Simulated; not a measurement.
# F₃HSeSn: single points with varied inputs

How do the results and run time of F₃HSeSn respond when the settings are drawn wide?

Program: an electronic-structure code, Gaussian basis. Level of theory: the settings change from run to run. These are calculated values, not measurements.

## 1. The relaxed structure

An earlier PBE0-D4 in a triple-zeta def2 set relaxation fixed the geometry. Sn takes a core potential in def2 sets; no spin-orbit term is included.

SMILES `[F][Sn]([F])([F])[SeH]`, 6 atoms, charge 0, spin multiplicity 1.

Atoms are counted from 1 here; the program's logs count them from 0.

Bond lengths: F1–Sn2 1.893 Å, Sn2–F3 1.891 Å, Sn2–F4 1.893 Å, Sn2–Se5 2.472 Å, Se5–H6 1.472 Å. Angles: F1–Sn2–F3 106.1°, F1–Sn2–F4 103.2°, F1–Sn2–Se5 114.9°, F3–Sn2–F4 106.0°, F3–Sn2–Se5 110.8°, F4–Sn2–Se5 115.0°, Sn2–Se5–H6 89.2°.

## 2. BHLYP/def2-mTZVP

Options: high accuracy.

The input, in.yaml:

```yaml
crystal:
  periodic: [false, false, false]
  atoms:
    - {symbol: F, position_ang: [-0.672322, -0.947253, 1.659920]}
    - {symbol: Sn, position_ang: [0.275898, -0.418869, 0.109409]}
    - {symbol: F, position_ang: [2.079638, -0.903629, 0.407363]}
    - {symbol: F, position_ang: [-0.369673, -1.603290, -1.218246]}
    - {symbol: Se, position_ang: [0.094516, 1.981497, -0.453832]}
    - {symbol: H, position_ang: [-1.366057, 1.827443, -0.550715]}
basis:
  gaussian: {orbitals: def2-mTZVP}
hamiltonian: {xc: {name: BHLYP}}
accuracy: high
output: {forces: true}
```

The run is started by

```bash
dft run in.yaml --threads 4 --pin off --events-out ev --progress --plain --max-ram 10444MiB
```

The program printed:

```text
Functional definition: BHLYP
  name "BHLYP"
  cite "Becke, J. Chem. Phys. 98, 1372 (1993) doi:10.1063/1.464304"
  cite "Becke, Phys. Rev. A 38, 3098 (1988) doi:10.1103/PhysRevA.38.3098"
  cite "Lee, Yang & Parr, Phys. Rev. B 37, 785 (1988) doi:10.1103/PhysRevB.37.785"
  parameter a = 0.5
  exchange = (1 - a)*b88_x + a*exact_x
  correlation = lyp_c
2510 factors; integrals over basis functions are off by at most 1.7e-8 eV
mean field evaluation 1: about -79343.2206 eV, gradient 6.1e1 eV
mean field evaluation 2: about -79338.3969 eV, gradient 8.8e1 eV
mean field evaluation 4: about -79348.8290 eV, gradient 1.5e0 eV
mean field evaluation 8: about -79349.1059 eV, gradient 7.1e-2 eV
mean field evaluation 16: about -79349.1060 eV, gradient 1.4e-4 eV
mean field -79349.10596574 eV, -2916.0258594851 hartree, gradient 5.0e-8 eV, S^2 0.000000; 0 other end points of the search recorded, 0 dependent functions left out
the calculation of the forces begins
reference -79349.10599406 eV, -2916.0258605259 hartree; 42, 42 occupied and 90, 90 virtual orbitals, 2510 factors
Total energy: -79349.10599406 eV, -2916.0258605259 hartree
Atom 0 at    -0.672322    -0.947253     1.659920 Å, force    -0.061159    -0.032991     0.090353 eV/Å
Atom 1 at     0.275898    -0.418869     0.109409 Å, force     0.038267     0.065771    -0.011908 eV/Å
Atom 2 at     2.079638    -0.903629     0.407363 Å, force     0.116371    -0.037889     0.020752 eV/Å
Atom 3 at    -0.369673    -1.603290    -1.218246 Å, force    -0.043469    -0.071553    -0.077367 eV/Å
Atom 4 at     0.094516     1.981497    -0.453832 Å, force    -0.099399     0.011284    -0.011371 eV/Å
Atom 5 at    -1.366057     1.827443    -0.550715 Å, force     0.049389     0.065379    -0.010460 eV/Å
Dipole moment:    -0.212935     0.787643    -0.198984 e Å
```

Run time: 6 s. Hardware: 4 threads of Arm Neoverse V2, shared host; peak memory 0.66 GiB.

Largest force 0.124 eV/Å, dipole 4.03 D.

## 3. wB97X/ANO-RCC-VTZP

This run has high accuracy.

Edit in.yaml of step 2 so:

```diff
@@ -10,4 +10,4 @@
 basis:
-  gaussian: {orbitals: def2-mTZVP}
-hamiltonian: {xc: {name: BHLYP}}
+  gaussian: {orbitals: ANO-RCC-VTZP}
+hamiltonian: {xc: {name: wB97X}}
 accuracy: high
```

The command is unchanged.

The program printed (excerpt; [...] marks lines left out):

```text
Functional definition: wB97X
  name "wB97X"
  cite "Chai & Head-Gordon, J. Chem. Phys. 128, 084106 (2008) doi:10.1063/1.2834918"
  cite "Becke, J. Chem. Phys. 107, 8554 (1997) doi:10.1063/1.475007"
[...]
  # The coefficients of nought are those of the uniform gas.
[...]
      + exact_x_lr(omega)
[...]
      + integral(e_c_pw_opposite_spin*poly(b97_u_opposite, 1, cos1, cos2, cos3, cos4))
4004 factors; integrals over basis functions are off by at most 4.7e-9 eV
586 factors; integrals over basis functions are off by at most 2.0e-9 eV
[...]
mean field -242380.16219112 eV, -8907.3066693489 hartree, gradient 5.9e-8 eV, S^2 0.000000; 0 other end points of the search recorded, 0 dependent functions left out
[...]
reference -242380.16218508 eV, -8907.3066691270 hartree; 56, 56 occupied and 159, 159 virtual orbitals, 4004 factors
Total energy: -242380.16218508 eV, -8907.3066691270 hartree
Relativity: scalar
Atom 0 at    -0.672322    -0.947253     1.659920 Å, force    -0.038302    -0.038057     0.075664 eV/Å
Atom 1 at     0.275898    -0.418869     0.109409 Å, force    -0.044703     0.212235    -0.052921 eV/Å
Atom 2 at     2.079638    -0.903629     0.407363 Å, force     0.101289    -0.046364     0.021289 eV/Å
Atom 3 at    -0.369673    -1.603290    -1.218246 Å, force    -0.024548    -0.068244    -0.058033 eV/Å
Atom 4 at     0.094516     1.981497    -0.453832 Å, force    -0.156419    -0.071301     0.002030 eV/Å
Atom 5 at    -1.366057     1.827443    -0.550715 Å, force     0.162683     0.011730     0.011971 eV/Å
Dipole moment:    -0.181053     0.761556    -0.190103 e Å
```

It took 4 min on 4 threads of Arm Neoverse V2, shared host; peak memory 2.4 GiB.

Largest force 0.223 eV/Å, dipole 3.87 D.

## 4. SPW92/def2-SVPD

Options: a point charge of 1.00 e beside it.

Edit in.yaml of step 3 so:

```diff
@@ -10,5 +10,4 @@
 basis:
-  gaussian: {orbitals: ANO-RCC-VTZP}
-hamiltonian: {xc: {name: wB97X}}
-accuracy: high
+  gaussian: {orbitals: def2-SVPD, point_charges: [{charge: 1.00, position_ang: [5.620, -0.728, -0.739]}]}
+hamiltonian: {xc: {name: SPW92}}
 output: {forces: true}
```

Launched as before.

The program printed (excerpt; [...] marks lines left out):

```text
Functional definition: SPW92
  name "SPW92"
  cite "Dirac, Proc. Camb. Phil. Soc. 26, 376 (1930) doi:10.1017/S0305004100016108"
  cite "Slater, Phys. Rev. 81, 385 (1951) doi:10.1103/PhysRev.81.385"
  cite "Perdew & Wang, Phys. Rev. B 45, 13244 (1992) doi:10.1103/PhysRevB.45.13244"
[...]
1423 factors; their error is unknown
[...]
mean field -79183.42559191 eV, -2909.9372180490 hartree, gradient 6.4e-5 eV, S^2 0.000000; 0 other end points of the search recorded, 0 dependent functions left out
[...]
reference -79183.42565516 eV, -2909.9372203734 hartree; 42, 42 occupied and 108, 108 virtual orbitals, 1423 factors
Total energy: -79183.42565516 eV, -2909.9372203734 hartree
Atom 0 at    -0.672322    -0.947253     1.659920 Å, force    -0.246997    -0.248610     0.616894 eV/Å
Atom 1 at     0.275898    -0.418869     0.109409 Å, force    -1.212033     1.188855    -0.201739 eV/Å
Atom 2 at     2.079638    -0.903629     0.407363 Å, force     1.625166    -0.342721     0.091003 eV/Å
Atom 3 at    -0.369673    -1.603290    -1.218246 Å, force    -0.113297    -0.553198    -0.577301 eV/Å
Atom 4 at     0.094516     1.981497    -0.453832 Å, force     0.438375     0.113741     0.022608 eV/Å
Atom 5 at    -1.366057     1.827443    -0.550715 Å, force    -0.335782    -0.102146    -0.021633 eV/Å
Dipole moment:    -0.479435     0.834717    -0.168787 e Å
```

Wall time 1 s (4 threads of Arm Neoverse V2, shared host).

Largest force 1.710 eV/Å, dipole 4.69 D.

## 5. r2SCAN0/def2-mTZVPP

Set apart from the defaults: D3(BJ) with three-body dispersion, relativity set to none.

Edit in.yaml of step 4 so:

```diff
@@ -10,4 +10,3 @@
 basis:
-  gaussian: {orbitals: def2-SVPD, point_charges: [{charge: 1.00, position_ang: [5.620, -0.728, -0.739]}]}
-hamiltonian: {xc: {name: SPW92}}
-output: {forces: true}
+  gaussian: {orbitals: def2-mTZVPP}
+hamiltonian: {xc: {name: r2SCAN0}, dispersion: d3bjatm, pseudopotentials: {relativity: none}}
```

The command is unchanged.

The program printed (excerpt; [...] marks lines left out):

```text
Functional definition: r2SCAN0
  name "r2SCAN0"
  cite "Bursch, Neugebauer, Ehlert & Grimme, J. Chem. Phys. 156, 134105 (2022) doi:10.1063/5.0086040"
  cite "Furness, Kaplan, Ning, Perdew & Sun, J. Phys. Chem. Lett. 11, 8208 (2020) doi:10.1021/acs.jpclett.0c02405"
  cite "Furness, Kaplan, Ning, Perdew & Sun, J. Phys. Chem. Lett. 11, 9248 (2020) doi:10.1021/acs.jpclett.0c03077"
  parent r2scan
[...]
1379 factors; their error is unknown
[...]
mean field -79351.17387163 eV, -2916.1018536250 hartree, gradient 2.6e-5 eV, S^2 0.000000; 0 other end points of the search recorded, 0 dependent functions left out
reference -79351.17388236 eV, -2916.1018540193 hartree; 42, 42 occupied and 107, 107 virtual orbitals, 1379 factors
Total energy: -79351.21683004 eV, -2916.1034323175 hartree
```

Run time: 2.8 s. Hardware: 4 threads of Arm Neoverse V2, shared host.

## 6. rPW86-PBE/def2-mTZVPP

Options: D4 dispersion.

Edit in.yaml of step 5 so:

```diff
@@ -11,2 +11,3 @@
   gaussian: {orbitals: def2-mTZVPP}
-hamiltonian: {xc: {name: r2SCAN0}, dispersion: d3bjatm, pseudopotentials: {relativity: none}}
+hamiltonian: {xc: {name: rPW86-PBE}, dispersion: d4}
+output: {forces: true}
```

Same command.

The program printed (excerpt; [...] marks lines left out):

```text
Functional definition: rPW86-PBE
  name "rPW86-PBE"
  cite "Murray, Lee & Langreth, J. Chem. Theory Comput. 5, 2754 (2009) doi:10.1021/ct900365q"
  cite "Perdew, Burke & Ernzerhof, Phys. Rev. Lett. 77, 3865 (1996) doi:10.1103/PhysRevLett.77.3865"
  parent pbe
[...]
1261 factors; their error is unknown
[...]
mean field -79396.02318775 eV, -2917.7500355925 hartree, gradient 2.8e-5 eV, S^2 0.000000; 0 other end points of the search recorded, 0 dependent functions left out
[...]
reference -79396.02330840 eV, -2917.7500400261 hartree; 42, 42 occupied and 107, 107 virtual orbitals, 1261 factors
Total energy: -79396.19948332 eV, -2917.7565143351 hartree
Atom 0 at    -0.672322    -0.947253     1.659920 Å, force    -0.777740    -0.413636     1.260925 eV/Å
Atom 1 at     0.275898    -0.418869     0.109409 Å, force    -0.100822     0.974325    -0.231794 eV/Å
Atom 2 at     2.079638    -0.903629     0.407363 Å, force     1.471390    -0.368228     0.236683 eV/Å
Atom 3 at    -0.369673    -1.603290    -1.218246 Å, force    -0.530771    -0.949146    -1.087900 eV/Å
Atom 4 at     0.094516     1.981497    -0.453832 Å, force     0.227311     0.769302    -0.154422 eV/Å
Atom 5 at    -1.366057     1.827443    -0.550715 Å, force    -0.289368    -0.012617    -0.023493 eV/Å
Dipole moment:    -0.187102     0.690974    -0.174579 e Å
```

Run time: 2.9 s. Hardware: 4 threads of Arm Neoverse V2, shared host.

Largest force 1.538 eV/Å, dipole 3.54 D.

## 7. revPBE0/def2-TZVPD

Options: finite nuclei, the search for lower states set to off.

Edit in.yaml of step 6 so:

```diff
@@ -10,4 +10,4 @@
 basis:
-  gaussian: {orbitals: def2-mTZVPP}
-hamiltonian: {xc: {name: rPW86-PBE}, dispersion: d4}
-output: {forces: true}
+  gaussian: {orbitals: def2-TZVPD, nuclear_model: gaussian}
+hamiltonian: {xc: {name: revPBE0}}
+scf: {lower_state_search: off}
```

Launched as before.

The program printed (excerpt; [...] marks lines left out):

```text
Functional definition: revPBE0
  name "revPBE0"
  cite "Zhang & Yang, Phys. Rev. Lett. 80, 890 (1998) doi:10.1103/PhysRevLett.80.890"
  cite "Adamo & Barone, J. Chem. Phys. 110, 6158 (1999) doi:10.1063/1.478522"
  cite "Perdew, Burke & Ernzerhof, Phys. Rev. Lett. 77, 3865 (1996) doi:10.1103/PhysRevLett.77.3865"
[...]
1583 factors; their error is unknown
[...]
mean field -79347.51738267 eV, -2915.9674801342 hartree, gradient 8.2e-6 eV, S^2 0.000000; 0 other end points of the search recorded, 0 dependent functions left out
reference -79347.51744619 eV, -2915.9674824683 hartree; 42, 42 occupied and 200, 200 virtual orbitals, 1583 factors
Total energy: -79347.51744619 eV, -2915.9674824683 hartree
Checks for a lower state left out: stability, starts, cluster_reference, orbital_swaps, neighbouring_geometries, increment
```

Wall time 2.1 s (4 threads of Arm Neoverse V2, shared host); peak memory 0.66 GiB.

## 8. RPBE/def2-SVP

Set apart from the defaults: multiplicity 3.

Edit in.yaml of step 7 so:

```diff
@@ -10,4 +10,5 @@
 basis:
-  gaussian: {orbitals: def2-TZVPD, nuclear_model: gaussian}
-hamiltonian: {xc: {name: revPBE0}}
-scf: {lower_state_search: off}
+  gaussian: {orbitals: def2-SVP}
+magnetization: {spin_polarized: true, initial_magnetization: 2}
+hamiltonian: {xc: {name: RPBE}}
+output: {forces: true}
```

Launched as before.

The program printed (excerpt; [...] marks lines left out):

```text
Functional definition: RPBE
  name "RPBE"
  cite "Hammer, Hansen & Nørskov, Phys. Rev. B 59, 7413 (1999) doi:10.1103/PhysRevB.59.7413"
  cite "Perdew, Burke & Ernzerhof, Phys. Rev. Lett. 77, 3865 (1996) doi:10.1103/PhysRevLett.77.3865"
[...]
1139 factors; their error is unknown
[...]
mean field -79329.00306062 eV, -2915.2870913484 hartree, gradient 1.4e-5 eV, S^2 2.002906; 10 other end points of the search recorded, 0 dependent functions left out
[...]
reference -79329.00310042 eV, -2915.2870928110 hartree; 43, 41 occupied and 62, 64 virtual orbitals, 1139 factors
Total energy: -79329.00310042 eV, -2915.2870928110 hartree
Atom 0 at    -0.672322    -0.947253     1.659920 Å, force    -1.556418    -0.877150     2.692131 eV/Å
Atom 1 at     0.275898    -0.418869     0.109409 Å, force     0.128084    -1.631212     0.383758 eV/Å
Atom 2 at     2.079638    -0.903629     0.407363 Å, force     2.757562    -0.712906     0.450334 eV/Å
Atom 3 at    -0.369673    -1.603290    -1.218246 Å, force    -1.033017    -2.017004    -2.306732 eV/Å
Atom 4 at     0.094516     1.981497    -0.453832 Å, force     0.040724     5.342495    -1.213024 eV/Å
Atom 5 at    -1.366057     1.827443    -0.550715 Å, force    -0.336934    -0.104222    -0.006468 eV/Å
Dipole moment:    -0.269500     1.253229    -0.310766 e Å
```

Run time: 4.2 s. Hardware: 4 threads of Arm Neoverse V2, shared host.

Largest force 5.479 eV/Å, dipole 6.34 D, ⟨S²⟩ 2.003.

## 9. HSE06/def2-TZVPD

This run has charge +1, multiplicity 2, restricted open-shell orbitals, high accuracy.

Edit in.yaml of step 8 so:

```diff
@@ -10,5 +10,7 @@
 basis:
-  gaussian: {orbitals: def2-SVP}
-magnetization: {spin_polarized: true, initial_magnetization: 2}
-hamiltonian: {xc: {name: RPBE}}
+  gaussian: {orbitals: def2-TZVPD}
+total_charge: 1
+magnetization: {spin_polarized: false, initial_magnetization: 1}
+hamiltonian: {xc: {name: HSE06}}
+accuracy: high
 output: {forces: true}
```

Same command.

The program printed (excerpt; [...] marks lines left out):

```text
Functional definition: HSE06
  name "HSE06"
  cite "Heyd, Scuseria & Ernzerhof, J. Chem. Phys. 118, 8207 (2003) doi:10.1063/1.1564060"
  cite "Krukau, Vydrov, Izmaylov & Scuseria, J. Chem. Phys. 125, 224106 (2006) doi:10.1063/1.2404663"
  cite "Heyd & Scuseria, J. Chem. Phys. 120, 7274 (2004) doi:10.1063/1.1668634"
  cite "Ernzerhof & Perdew, J. Chem. Phys. 109, 3313 (1998) doi:10.1063/1.476928"
  cite "Perdew, Burke & Ernzerhof, Phys. Rev. Lett. 77, 3865 (1996) doi:10.1103/PhysRevLett.77.3865"
  parent pbe
[...]
  # The whole range is PBE's own exchange, as in plane waves. The composition of these papers is wPBEh.
[...]
3911 factors; integrals over basis functions are off by at most 1.5e-8 eV
163 factors; integrals over basis functions are off by at most 1.6e-9 eV
[...]
mean field -79328.85775745 eV, -2915.2817515551 hartree, gradient 2.6e-8 eV, S^2 0.750000; 0 other end points of the search recorded, 0 dependent functions left out
[...]
reference -79328.85776319 eV, -2915.2817517661 hartree; 42, 41 occupied and 200, 201 virtual orbitals, 3911 factors
Total energy: -79328.85776319 eV, -2915.2817517661 hartree
Atom 0 at    -0.672322    -0.947253     1.659920 Å, force     0.207602     0.669385    -0.504623 eV/Å
Atom 1 at     0.275898    -0.418869     0.109409 Å, force     0.476840    -3.817825     0.913002 eV/Å
Atom 2 at     2.079638    -0.903629     0.407363 Å, force    -0.562354     0.586610    -0.190097 eV/Å
Atom 3 at    -0.369673    -1.603290    -1.218246 Å, force     0.131745     0.830510     0.199676 eV/Å
Atom 4 at     0.094516     1.981497    -0.453832 Å, force     0.118369     1.650346    -0.365964 eV/Å
Atom 5 at    -1.366057     1.827443    -0.550715 Å, force    -0.372202     0.080973    -0.051992 eV/Å
Dipole moment:    -0.365151     1.720568    -0.425671 e Å
```

It took 33 s on 4 threads of Arm Neoverse V2, shared host; peak memory 2.1 GiB.

Largest force 3.954 eV/Å.

## 10. r2SCAN0/x2c-TZVPPall


The input, in.yaml:

```yaml
crystal:
  periodic: [false, false, false]
  atoms:
    - {symbol: F, position_ang: [-0.521099, -1.011893, 1.553875]}
    - {symbol: Sn, position_ang: [0.242890, -0.529296, 0.045679]}
    - {symbol: F, position_ang: [2.084344, -0.968454, 0.279745]}
    - {symbol: F, position_ang: [-0.217098, -1.837914, -1.112386]}
    - {symbol: Se, position_ang: [-0.094594, 1.982881, -0.488997]}
    - {symbol: H, position_ang: [-1.534145, 1.868301, -0.645579]}
basis:
  gaussian: {orbitals: x2c-TZVPPall}
hamiltonian: {xc: {name: r2SCAN0}}
accuracy: high
output: {forces: true}
```

Same command.

The program printed (excerpt; [...] marks lines left out):

```text
Functional definition: r2SCAN0
  name "r2SCAN0"
  cite "Bursch, Neugebauer, Ehlert & Grimme, J. Chem. Phys. 156, 134105 (2022) doi:10.1063/5.0086040"
  cite "Furness, Kaplan, Ning, Perdew & Sun, J. Phys. Chem. Lett. 11, 8208 (2020) doi:10.1021/acs.jpclett.0c02405"
  cite "Furness, Kaplan, Ning, Perdew & Sun, J. Phys. Chem. Lett. 11, 9248 (2020) doi:10.1021/acs.jpclett.0c03077"
  parent r2scan
[...]
3582 factors; integrals over basis functions are off by at most 4.9e-8 eV
[...]
mean field -242370.88523407 eV, -8906.9657474655 hartree, gradient 2.2e-8 eV, S^2 0.000000; 0 other end points of the search recorded, 0 dependent functions left out
[...]
reference -242370.88523464 eV, -8906.9657474864 hartree; 56, 56 occupied and 159, 159 virtual orbitals, 3582 factors
Total energy: -242370.88523464 eV, -8906.9657474864 hartree
Relativity: scalar
Atom 0 at    -0.521099    -1.011893     1.553875 Å, force    -2.188649    -1.313010     4.183559 eV/Å
Atom 1 at     0.242890    -0.529296     0.045679 Å, force     3.158377     3.966633    -2.557806 eV/Å
Atom 2 at     2.084344    -0.968454     0.279745 Å, force    -0.406085     0.346150    -0.023930 eV/Å
Atom 3 at    -0.217098    -1.837914    -1.112386 Å, force    -0.873471    -1.734280    -1.794261 eV/Å
Atom 4 at    -0.094594     1.982881    -0.488997 Å, force     0.467981    -1.051052     0.160864 eV/Å
Atom 5 at    -1.534145     1.868301    -0.645579 Å, force    -0.158153    -0.214441     0.031575 eV/Å
Dipole moment:    -0.399602     0.649802    -0.167106 e Å
```

Run time: 22 s. Hardware: 4 threads of Arm Neoverse V2, shared host; peak memory 1.5 GiB.

Largest force 5.679 eV/Å, dipole 3.75 D.

## 11. The runs in one table

```
                level  charge  multiplicity               geometry  functions  energy (eV)   time
     BHLYP/def2-mTZVP       0             1                relaxed        132   -79349.106    6 s
   wB97X/ANO-RCC-VTZP       0             1                relaxed        215  -242380.162  4 min
      SPW92/def2-SVPD       0             1  relaxed, point charge        150   -79183.426    1 s
  r2SCAN0/def2-mTZVPP       0             1                relaxed        149   -79351.217  2.8 s
rPW86-PBE/def2-mTZVPP       0             1                relaxed        149   -79396.199  2.9 s
   revPBE0/def2-TZVPD       0             1                relaxed        242   -79347.517  2.1 s
        RPBE/def2-SVP       0             3                relaxed        105   -79329.003  4.2 s
     HSE06/def2-TZVPD       1             2                relaxed        242   -79328.858   33 s
 r2SCAN0/x2c-TZVPPall       0             1                 shaken        215  -242370.885   22 s
```

## 12. What came out

| quantity | value |
| --- | --- |
| runs | 9 |
| quickest | SPW92/def2-SVPD, 1 s |
| slowest | wB97X/ANO-RCC-VTZP, 4 min |
| spread of total energies, same state and geometry | 163032.6 eV |
| dipole, same state and geometry | 3.54 to 4.03 D |

**Reading.** wB97X/ANO-RCC-VTZP took 241 times as long as SPW92/def2-SVPD. The jobs differ in tasks and options as well as level. Total energies at one charge and spin differ by 163033 eV between levels, so only differences within one level mean anything. Some of these runs are scalar-relativistic and others not, which shifts the totals of all-electron atoms past neon by eV; core potentials, where a basis has them, take the core out of the total altogether. At the PBE0-D4/def2-TZVP geometry and in the same state, runs without warnings or point charges leave forces up to 1.54 eV/Å (rPW86-PBE/def2-mTZVPP), against 5.7 eV/Å where the atoms were moved. At that geometry and state the dipole changes by 14 % between the lowest and highest value.
